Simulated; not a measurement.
**2 structures of InSb3: ranking of polymorphs by energy**

Which structure of InSb3 is lowest? A script is to give a ranking of polymorphs by energy; the system is 2 structures of InSb3.

All numbers are computed with an electronic-structure code through its Python package. Level of theory: DFT PBE, plane waves, PAW.

### 1 Starting point

InSb3 Fm-3m: Symmetry: Fm-3m, No. 225, cubic system. The conventional cell has a = 7.589 Å, b = 7.589 Å, c = 7.589 Å, α = 90.00°, β = 90.00°, γ = 90.00°. In (site symmetry m-3m) is surrounded by 8 Sb at 3.29 Å. Around Sb (site symmetry -43m) lie 4 In at 3.29 Å and 4 Sb at 3.29 Å. Sb (site symmetry m-3m) is surrounded by 8 Sb at 3.29 Å.

InSb3 Pm-3m: It takes space group Pm-3m (No. 221, cubic). The conventional cell has a = 4.806 Å, b = 4.806 Å, c = 4.806 Å, α = 90.00°, β = 90.00°, γ = 90.00°. In (site symmetry m-3m) has 12 Sb at 3.40 Å as nearest neighbours. Around Sb (site symmetry 4/mmm) lie 4 In at 3.40 Å and 8 Sb at 3.40 Å.

No structure file is read: the coordinates are typed or built in the script.

### 2 The code

Contents of run_polymorphs.py:

```python
"""Polymorphs of InSb3, after relaxing atoms and volume at fixed cell shape."""

import dft as az
from ase import Atoms
import numpy as np
import spglib

FUNCTIONAL = "pbe"
K_SPACING = 0.3
OCCUPATIONS = "gaussian"
SIGMA = 0.01


def run_phase(name, crystal):
    calc = (
        crystal.calculation()
        .basis(38 * az.Ry)
        .functional(FUNCTIONAL)
        .kpoints(spacing=K_SPACING)  # the mesh must be finer for metals
        .occupations(OCCUPATIONS, width=SIGMA)  # smearing steadies the SCF of a metal
        .stress()
        .band_table()  # levels at the mesh points
    )
    calc = calc.relax(force_tolerance=0.01, max_steps=60, fix_cell=["shape"])
    return calc.run(threads=1, pin="off")


def volume_per_atom(outcome):
    return abs(np.linalg.det(outcome.lattice.cell_ang)) / len(outcome.lattice.sites)


def space_group(outcome):
    sites = outcome.report["lattice"]["sites"]
    kinds = sorted({site["symbol"] for site in sites})
    cell = (outcome.lattice.cell_ang, [site["position_frac"] for site in sites], [kinds.index(site["symbol"]) for site in sites])
    return spglib.get_spacegroup(cell, symprec=0.01)

phases = {}
fm_3m = (
    az.Lattice.from_parameters(5.366311, 5.366311, 5.366311, alpha=60.0, beta=60.0, gamma=60.0)
    .atom("In", (0.0, 0.0, 0.0))
    .atom("Sb", (0.25, 0.25, 0.25))
    .atom("Sb", (0.75, 0.75, 0.75))
    .atom("Sb", (0.5, 0.5, 0.5))
)
phases["Fm-3m"] = fm_3m
atoms = Atoms(
    ["In", "Sb", "Sb", "Sb"],
    scaled_positions=[
        (0.0, 0.0, 0.0),
        (0.5, 0.0, 0.5),
        (0.0, 0.5, 0.5),
        (0.5, 0.5, 0.0),
    ],
    cell=[
        (4.806367, 0.0, 0.0),
        (0.0, 4.806367, 0.0),
        (0.0, 0.0, 4.806367),
    ],
    pbc=True,
)
pm_3m = az.Crystal.from_ase(atoms)
phases["Pm-3m"] = pm_3m

done = {name: run_phase(name, crystal) for name, crystal in phases.items()}

energy = {name: o.report["energy_sigma0_ev"] / len(o.lattice.sites) for name, o in done.items()}
lowest = min(energy.values())
rows = [(name, len(o.lattice.sites), 1000 * (energy[name] - lowest), volume_per_atom(o), space_group(o)) for name, o in done.items()]
rows.sort(key=lambda row: row[2])
print("     phase       atoms  dE (meV/atom)  V (A^3/atom)  space group")
for row in rows:
    print(f"{str(row[0]):>10}  {row[1]:10d}  {row[2]:13.1f}  {row[3]:12.3f}  {str(row[4]):>11}")
print("order:", " < ".join(row[0] for row in rows))
```

### 3 The run

Command:

```
$ python run_polymorphs.py
```

Output:

```text
     phase       atoms  dE (meV/atom)  V (A^3/atom)  space group
     Fm-3m           4            0.0        27.132  Fm-3m (225)
     Pm-3m           4           46.2        27.915  Pm-3m (221)
order: Fm-3m < Pm-3m
```

It took 38 s on 1 thread of Arm Neoverse V1, shared host; peak memory 0.48 GiB.

### 4 The runs side by side

From the records of these 2 runs:

```csv
run,space group at the end,energy from run 1 (meV/atom),final volume (Å³/atom),SCF cycles in all,CPU time (s)
1,Fm-3m,0.00,27.13,16,17
2,Pm-3m,46.24,27.91,27,19
```

Energies are extrapolated to zero smearing width, as in the script. 

### 5 How the relaxation of run 1 went

Relaxation path:

| step | energy from step 1 (eV/cell) | largest force component (eV/Å) | pressure (GPa) | volume (Å³) |
| --- | --- | --- | --- | --- |
| 1 | 0.0000 | 0.0000 | -0.38 | 109.27 |
| 2 | -0.0008 | 0.0000 | 0.16 | 108.23 |
| 3 | -0.0009 | 0.0000 | 0.00 | 108.53 |
| 4 | -0.0009 | 0.0000 | 0.00 | 108.53 |

Step 1 is the start. Step 4 repeats the geometry before it on a plane-wave basis chosen anew for that cell, so its energy need not be comparable with the rows above.

Lengths and angles in the start's conventional setting:

|  | before | after | change |
| --- | --- | --- | --- |
| a (Å) | 7.589 | 7.572 | -0.2 % |
| b (Å) | 7.589 | 7.572 | -0.2 % |
| c (Å) | 7.589 | 7.572 | -0.2 % |
| volume (Å³/atom) | 27.32 | 27.13 | -0.7 % |
| shortest distance (Å) | 3.286 | 3.279 | -0.2 % |
| space group (0.01 Å) | Fm-3m | Fm-3m | same |

Forces and stress were held to the start's 48 operations: a distortion of lower symmetry was not tested.

### 6 The relaxation of run 2, step by step

Step by step:

| step | energy from step 1 (eV/cell) | largest force component (eV/Å) | pressure (GPa) | volume (Å³) |
| --- | --- | --- | --- | --- |
| 1 | 0.0000 | 0.0000 | 0.30 | 111.03 |
| 2 | -0.0005 | 0.0000 | -0.11 | 111.89 |
| 3 | -0.0006 | 0.0000 | 0.00 | 111.66 |
| 4 | -0.0006 | 0.0000 | 0.00 | 111.66 |

Step 1 is the start. Step 4 repeats the geometry before it on a plane-wave basis chosen anew for that cell, so its energy need not be comparable with the rows above.

|  | before | after | change |
| --- | --- | --- | --- |
| a (Å) | 4.806 | 4.815 | +0.2 % |
| b (Å) | 4.806 | 4.815 | +0.2 % |
| c (Å) | 4.806 | 4.815 | +0.2 % |
| volume (Å³/atom) | 27.76 | 27.91 | +0.6 % |
| shortest distance (Å) | 3.399 | 3.405 | +0.2 % |
| space group (0.01 Å) | Pm-3m | Pm-3m | same |

The run keeps the 48 symmetry operations of the start, so it could not have lowered the symmetry.

### 7 Outcome

| quantity | value |
| --- | --- |
| runs compared | 2 |
| lowest | run 1 (Fm-3m) |
| next above it by | 46.2 meV/atom |
| moves of the relaxation of run 1 | 2 |
| energy gained in run 1 (ahead of the last change of basis) | 0.2 meV/atom |
| last largest force component of run 1 | 0.0000 eV/Å |
| relaxed conventional cell of run 1 | a = 7.572 Å, b = 7.572 Å, c = 7.572 Å, α = 90.00°, β = 90.00°, γ = 90.00° |
| space group at the end of run 1 | Fm-3m |
| moves of the relaxation of run 2 | 2 |
| energy gained in run 2 (ahead of the last change of basis) | 0.1 meV/atom |
| last largest force component of run 2 | 0.0000 eV/Å |
| relaxed conventional cell of run 2 | a = 4.815 Å, b = 4.815 Å, c = 4.815 Å, α = 90.00°, β = 90.00°, γ = 90.00° |
| space group at the end of run 2 | Pm-3m |

In words: By space group at the end of each run: Fm-3m (+0 meV an atom, 27.1 Å³) and Pm-3m (+46 meV an atom, 27.9 Å³). In run 1, the volume shrank by 0.7 % over 2 moves, and the space group stayed Fm-3m. In run 2, the volume grew by 0.6 % over 2 moves, and the space group stayed Pm-3m. Reading the output:
- Atoms and volume are relaxed with the cell's shape held, which in cells of lower than cubic symmetry can hide stresses and shift volumes.
- The ranking holds among these structures alone, at zero temperature; the ground state may be another structure. Differences under about 40 meV an atom lie within the error of mesh and functional. Whether this is the phase that is stable at ambient conditions was not tested.
